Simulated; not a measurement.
# Li: energies, forces and stress near the listed structure, part 2 of 2

How do energy, forces, pressure and gap of Li change under further strains and shifts, swapped elements, distortions that keep the symmetry, other functionals? Each case is one self-consistent run.

DFT PBE, scalar-relativistic, plane waves, PAW.

### 7 Functional and cell changed: r2SCAN

The change: strain xx, yy, zz, yz, xz, xy = +2.8, +2.8, +2.8, +0.0, +0.0, +0.0 %.

File input.yaml:

```yaml
crystal:
  lattice:
    - [0.0, 2.26449276, 2.26449276]
    - [2.26449276, 0.0, 2.26449276]
    - [2.26449276, 2.26449276, 0.0]
  atoms:
    - { symbol: Li, position: [0.0, 0.0, 0.0] }
basis:
  ecutwfc: 500
kpoints:
  mp_grid: { grid: [16, 16, 16] }
hamiltonian:
  xc: r2scan
scf:
  occupations: { method: gaussian, width: 0.1 }
output:
  forces: true
  stress: true
  eigenvalues: true
```

Launch:

```sh
> dft run input.yaml --threads 1 --pin off --max-ram 1331MiB --backend cpu --events-out ev --progress --plain --runs-dir out
```

What it wrote, shortened:

```text
Warning: RAYON_NUM_THREADS=1 ignored (pool sized by the plan → 1); use --threads N
[...]
Pseudopotentials: kind: paw
Pseudopotential: Li, paw, valence charge 3, recommended cutoff 500 eV (meta_gga), Li.paw
Functional definition: r2SCAN
[...]
Crystal: 1 atoms, lattice volume = 23.224 Å³
Basis set: ecut = 500 eV, 609 PW (Γ), exchange–correlation on 96×96×96 points (64 copies of the dense FFT grid, shifted against one another)
Bands: 6, of which v1, the nominal top of the filled ones, is band 2 counted from 1 (1 counted from 0)
Symmetry: 48 space group operations
Space group: Fm-3m (ITA 225), of the structure as read, at distance tolerance 2.9e-5 Å
k-points: 145 of 4096
[...]
SCF iter   1: F=—  HF=-205.129100 eV  |F-HF|=—  |Δ(HF+E_count)|=         —  Δρ=2.16e-3  dr2=3.18e-4  dr2_τ=2.16e-4  ethr=1.77e-3  ⟨swp⟩=5.0  Hψ=7069  notcnv=0
[...]
SCF iter   6: F=-205.129361 eV  HF=-205.129361 eV  |F-HF|=6.54e-13  |Δ(HF+E_count)|=  4.14e-10  Δρ=8.37e-8  dr2=5.04e-13  dr2_τ=3.51e-14  ethr=4.96e-12  ⟨swp⟩=2.1  Hψ=2915  notcnv=0
[...]
SCF converged after 6 iterations
Free energy (F): -205.129361 eV
[...]
E sigma→0 (E₀):  -205.128344 eV
Entropy (-TS):   -0.002034 eV (-2.034 meV/atom)
Fermi energy:    0.639198 eV
[...]
--- Forces (eV/Å), atoms counted from 1 ---
  atom   1  Li     0.00000000     0.00000000     0.00000000
[...]
--- Stress (GPa, compression-positive) ---
       -1.127064      -0.000000       0.000000
        0.000000      -1.127064       0.000000
        0.000000      -0.000000      -1.127064
  P = ⅓ Tr σ = -1.1271 GPa (-11.271 kbar)
--- Band table (eV; the first three rows and the last of 145) ---
  k-point 0: bands = ["-47.6724", "-3.0669", "15.1751", "15.1751", "15.1751", "18.5137"]
[...]
```

Run time: 6.4 s. Hardware: 1 thread of an x86-64 CPU, shared host; peak memory 0.32 GiB.

### 8 Variant: ecutwfc 33.1 Ry, dr2_threshold 1.0e-11, preconditioner resta

Edit input.yaml of step 7 so:

```diff
@@ -8,3 +8,3 @@
 basis:
-  ecutwfc: 500
+  ecutwfc: "33.1 Ry"
 kpoints:
@@ -15,5 +15,7 @@
   occupations: { method: gaussian, width: 0.1 }
+  convergence: { dr2_threshold: 1.0e-11 }
+  mixing: { preconditioner: resta }
 output:
   forces: true
+  eigenvalues: true
   stress: true
-  eigenvalues: true
```

Launch:

```sh
> dft run input.yaml --threads 1 --pin off --max-ram 1331MiB --backend cpu --events-out ev --progress --plain --runs-dir out
```

What it wrote, shortened:

```text
Warning: basis.ecutwfc = 450.3484423711014 eV is below the records' recommended 500 eV, and the density's cutoff is lower with it unless basis.ecutrho_ratio is high enough to keep the records' density cutoff: compare with a run at a higher cutoff
Warning: RAYON_NUM_THREADS=1 ignored (pool sized by the plan → 1); use --threads N
[...]
[... 3 set-up lines as earlier in the session ...]
[...]
Crystal: 1 atoms, lattice volume = 23.224 Å³
Basis set: ecut = 450.3484423711014 eV, 531 PW (Γ), exchange–correlation on 96×96×96 points (64 copies of the dense FFT grid, shifted against one another)
Bands: 6, of which v1, the nominal top of the filled ones, is band 2 counted from 1 (1 counted from 0)
[... 2 set-up lines as earlier in the session ...]
k-points: 145 of 4096
[...]
SCF iter   1: F=—  HF=-205.128960 eV  |F-HF|=—  |Δ(HF+E_count)|=         —  Δρ=2.18e-3  dr2=3.23e-4  dr2_τ=2.16e-4  ethr=1.77e-3  ⟨swp⟩=5.0  Hψ=6981  notcnv=0
[...]
SCF iter   6: F=-205.129289 eV  HF=-205.129289 eV  |F-HF|=1.85e-12  |Δ(HF+E_count)|=  2.20e-11  Δρ=8.77e-8  dr2=6.03e-13  dr2_τ=3.09e-14  ethr=1.00e-12  ⟨swp⟩=5.6  Hψ=2625  notcnv=0
[...]
SCF converged after 6 iterations
Free energy (F): -205.129289 eV
[...]
E sigma→0 (E₀):  -205.128272 eV
Entropy (-TS):   -0.002034 eV (-2.034 meV/atom)
Fermi energy:    0.639224 eV
[...]
--- Forces (eV/Å), atoms counted from 1 ---
  atom   1  Li     0.00000000     0.00000000     0.00000000
[...]
--- Stress (GPa, compression-positive) ---
       -1.126082      -0.000000      -0.000000
       -0.000000      -1.126082       0.000000
        0.000000      -0.000000      -1.126082
  P = ⅓ Tr σ = -1.1261 GPa (-11.261 kbar)
--- Band table (eV; the first three rows and the last of 145) ---
  k-point 0: bands = ["-47.6726", "-3.0668", "15.1748", "15.1748", "15.1748", "18.5135"]
[...]
```

It took 5.4 s on 1 thread of an x86-64 CPU, shared host; peak memory 0.31 GiB.

| run | ending | energy change | pressure (GPa) | gap (eV) | force (eV/Å) | cycles | time |
| --- | --- | --- | --- | --- | --- | --- | --- |
| step 7 | converged | 0 | -1.1 | 0.00 | 0.00 | 6 | 6.4 s |
| variant | converged | +0.1 meV/atom | -1.1 | 0.00 | 0.00 | 6 | 5.4 s |

Changing the cutoff, convergence setting and mixing hardly moves the energy: +0.1 meV/atom.

### 9 Substitution of an element, cell strained: Li → K, first probe

What differs from the listed cell: K takes all sites of Li, and lengths are scaled by 1.352 as a first guess of the size; strain xx, yy, zz, yz, xz, xy = -1.9, -1.9, -1.9, +0.0, +0.0, +0.0 %.

File input.yaml:

```yaml
crystal:
  lattice:
    - [0.0, 2.9192368162, 2.9192368162]
    - [2.9192368162, 0.0, 2.9192368162]
    - [2.9192368162, 2.9192368162, 0.0]
  atoms:
    - { symbol: K, position: [0.0, 0.0, 0.0] }
basis:
  ecutwfc: 420
kpoints:
  mp_grid: { grid: [6, 6, 6] }
hamiltonian:
  xc: pbe
scf:
  occupations: { method: gaussian, width: 0.1 }
output:
  forces: true
  stress: true
  eigenvalues: true
```

Launch:

```sh
> dft run input.yaml --threads 1 --pin off --max-ram 1331MiB --backend cpu --events-out ev --progress --plain --runs-dir out
```

What it wrote, shortened:

```text
Warning: RAYON_NUM_THREADS=1 ignored (pool sized by the plan → 1); use --threads N
[...]
[... 1 set-up line as earlier in the session ...]
Pseudopotential: K, paw, valence charge 9, recommended cutoff 420 eV (normal), K.paw
[... 1 set-up line as earlier in the session ...]
[...]
Crystal: 1 atoms, lattice volume = 49.755 Å³
Basis set: ecut = 420 eV, 941 PW (Γ), exchange–correlation on 60×60×60 points (8 copies of the dense FFT grid, shifted against one another)
Bands: 9, of which v1, the nominal top of the filled ones, is band 5 counted from 1 (4 counted from 0)
[... 1 set-up line as earlier in the session ...]
Space group: Fm-3m (ITA 225), of the structure as read, at distance tolerance 3.7e-5 Å
k-points: 16 of 216
[...]
SCF iter   1: F=—  HF=-1537.612057 eV  |F-HF|=—  |Δ(HF+E_count)|=         —  Δρ=5.85e-4  dr2=2.41e-4  ethr=1.77e-3  ⟨swp⟩=4.9  Hψ=1026  notcnv=0
[...]
SCF iter   6: F=-1537.611854 eV  HF=-1537.611854 eV  |F-HF|=3.47e-9  |Δ(HF+E_count)|=   3.45e-7  Δρ=3.10e-6  dr2=3.96e-9  ethr=1.11e-9  ⟨swp⟩=3.5  Hψ=594  notcnv=0
[...]
SCF converged after 6 iterations
Free energy (F): -1537.611854 eV
[...]
E sigma→0 (E₀):  -1537.609456 eV
Entropy (-TS):   -0.004795 eV (-4.795 meV/atom)
Fermi energy:    3.630993 eV
[...]
--- Forces (eV/Å), atoms counted from 1 ---
  atom   1  K     -0.00000000    -0.00000000    -0.00000000
[...]
--- Stress (GPa, compression-positive) ---
        3.019488       0.000000       0.000000
       -0.000000       3.019488      -0.000000
       -0.000000       0.000000       3.019488
  P = ⅓ Tr σ = 3.0195 GPa (30.195 kbar)
--- Band table (eV; the first three rows and the last of 16) ---
  k-point 0: bands = ["-28.2795", "-11.6653", "-11.6653", "-11.6653", "0.9841", "8.2236", "8.2236", "8.2236", "9.7866"]
[...]
```

It took 2 s on 1 thread of an x86-64 CPU, shared host; peak memory 0.29 GiB.

### 10 Substitution of an element, cell strained: Li → K

Edit input.yaml of step 9 so:

```diff
@@ -10,3 +10,3 @@
 kpoints:
-  mp_grid: { grid: [6, 6, 6] }
+  mp_grid: { grid: [12, 12, 12] }
 hamiltonian:
```

Launch:

```sh
> dft run input.yaml --threads 1 --pin off --max-ram 1331MiB --backend cpu --events-out ev --progress --plain --runs-dir out
```

What it wrote, shortened:

```text
Warning: RAYON_NUM_THREADS=1 ignored (pool sized by the plan → 1); use --threads N
[...]
[... 3 set-up lines as earlier in the session ...]
[...]
Crystal: 1 atoms, lattice volume = 49.755 Å³
Basis set: ecut = 420 eV, 941 PW (Γ), exchange–correlation on 60×60×60 points (8 copies of the dense FFT grid, shifted against one another)
Bands: 9, of which v1, the nominal top of the filled ones, is band 5 counted from 1 (4 counted from 0)
[... 2 set-up lines as earlier in the session ...]
k-points: 72 of 1728
[...]
SCF iter   1: F=—  HF=-1537.623827 eV  |F-HF|=—  |Δ(HF+E_count)|=         —  Δρ=5.82e-4  dr2=2.58e-4  ethr=1.77e-3  ⟨swp⟩=5.0  Hψ=4702  notcnv=0
[...]
SCF iter   6: F=-1537.623605 eV  HF=-1537.623605 eV  |F-HF|=3.28e-9  |Δ(HF+E_count)|=   5.64e-9  Δρ=2.99e-6  dr2=5.90e-9  ethr=1.11e-9  ⟨swp⟩=4.9  Hψ=2733  notcnv=0
[...]
SCF converged after 6 iterations
Free energy (F): -1537.623605 eV
[...]
E sigma→0 (E₀):  -1537.621799 eV
Entropy (-TS):   -0.003614 eV (-3.614 meV/atom)
Fermi energy:    3.725297 eV
[...]
--- Forces (eV/Å), atoms counted from 1 ---
  atom   1  K      0.00000000    -0.00000000    -0.00000000
[...]
--- Stress (GPa, compression-positive) ---
        2.968331       0.000000      -0.000000
       -0.000000       2.968331      -0.000000
        0.000000       0.000000       2.968331
  P = ⅓ Tr σ = 2.9683 GPa (29.683 kbar)
--- Band table (eV; the first three rows and the last of 72) ---
  k-point 0: bands = ["-28.2795", "-11.6652", "-11.6652", "-11.6652", "0.9846", "8.2237", "8.2237", "8.2237", "9.7866"]
[...]
```

Run time: 4 s. Hardware: 1 thread of an x86-64 CPU, shared host; peak memory 0.32 GiB.

### 11 A distortion that keeps the symmetry

Against the listed cell: strain xx, yy, zz, yz, xz, xy = +1.7, +1.7, +1.7, +0.0, +0.0, +0.0 %.

File input.yaml:

```yaml
crystal:
  lattice:
    - [0.0, 2.24027076, 2.24027076]
    - [2.24027076, 0.0, 2.24027076]
    - [2.24027076, 2.24027076, 0.0]
  atoms:
    - { symbol: Li, position: [0.0, 0.0, 0.0] }
basis:
  ecutwfc: 420
kpoints:
  mp_grid: { grid: [16, 16, 16] }
hamiltonian:
  xc: pbe
scf:
  occupations: { method: gaussian, width: 0.1 }
output:
  forces: true
  stress: true
  eigenvalues: true
```

Launch:

```sh
> dft run input.yaml --threads 1 --pin off --max-ram 1331MiB --backend cpu --events-out ev --progress --plain --runs-dir out
```

What it wrote, shortened:

```text
Warning: RAYON_NUM_THREADS=1 ignored (pool sized by the plan → 1); use --threads N
[...]
[... 3 set-up lines as earlier in the session ...]
[...]
Crystal: 1 atoms, lattice volume = 22.487 Å³
Basis set: ecut = 420 eV, 459 PW (Γ), exchange–correlation on 48×48×48 points (8 copies of the dense FFT grid, shifted against one another)
Bands: 6, of which v1, the nominal top of the filled ones, is band 2 counted from 1 (1 counted from 0)
[... 2 set-up lines as earlier in the session ...]
k-points: 145 of 4096
[...]
SCF iter   1: F=—  HF=-204.681486 eV  |F-HF|=—  |Δ(HF+E_count)|=         —  Δρ=2.63e-4  dr2=1.76e-5  ethr=1.77e-3  ⟨swp⟩=4.1  Hψ=6682  notcnv=0
[...]
SCF iter   6: F=-204.681493 eV  HF=-204.681493 eV  |F-HF|=0.00e0  |Δ(HF+E_count)|=  2.84e-14  Δρ=6.03e-9  dr2=5.82e-15  ethr=1.00e-12  ⟨swp⟩=1.7  Hψ=2608  notcnv=0
[...]
SCF converged after 6 iterations
Free energy (F): -204.681493 eV
[...]
E sigma→0 (E₀):  -204.680369 eV
Entropy (-TS):   -0.002247 eV (-2.247 meV/atom)
Fermi energy:    0.682689 eV
[...]
--- Forces (eV/Å), atoms counted from 1 ---
  atom   1  Li     0.00000000     0.00000000     0.00000000
[...]
--- Stress (GPa, compression-positive) ---
       -1.243833      -0.000000       0.000000
        0.000000      -1.243833       0.000000
        0.000000       0.000000      -1.243833
  P = ⅓ Tr σ = -1.2438 GPa (-12.438 kbar)
--- Band table (eV; the first three rows and the last of 145) ---
  k-point 0: bands = ["-45.9882", "-2.7286", "14.0350", "14.0350", "14.0350", "17.7666"]
[...]
```

It took 3 s on 1 thread of an x86-64 CPU, shared host; peak memory 0.29 GiB.

### 12 Summary of results

This closing draws on all 2 parts.

| step | case | energy (meV/atom) | pressure (GPa) | largest force (eV/Å) | gap on the mesh (eV) |
| --- | --- | --- | --- | --- | --- |
| 2 | a distortion of lower symmetry | +0.0 | -0.9 | 0.00 | 0.00 |
| 5 | a distortion that keeps the symmetry | -16.3* | -0.9 | 0.00 | 0.00 |
| 6 | a change within a subgroup | -7.6* | -1.1 | 0.00 | 0.00 |
| 7 | functional and cell changed: r2SCAN | n/a | -1.1 | 0.00 | 0.00 |
| 10 | substitution of an element, cell strained: Li → K | n/a | 3.0 | 0.00 | 0.00 |
| 11 | a distortion that keeps the symmetry | -11.3* | -1.2 | 0.00 | 0.00 |

Energies are counted from step 2, with the smearing taken to zero; a star marks another k mesh, which can shift energies by itself, so starred rows don't rank against the others. Other atoms or functionals have another zero of energy (n/a). A gap of 0.00 means none on the mesh at this level.

What this shows: The distorted cells of the listed formula and level show no gap on the mesh.
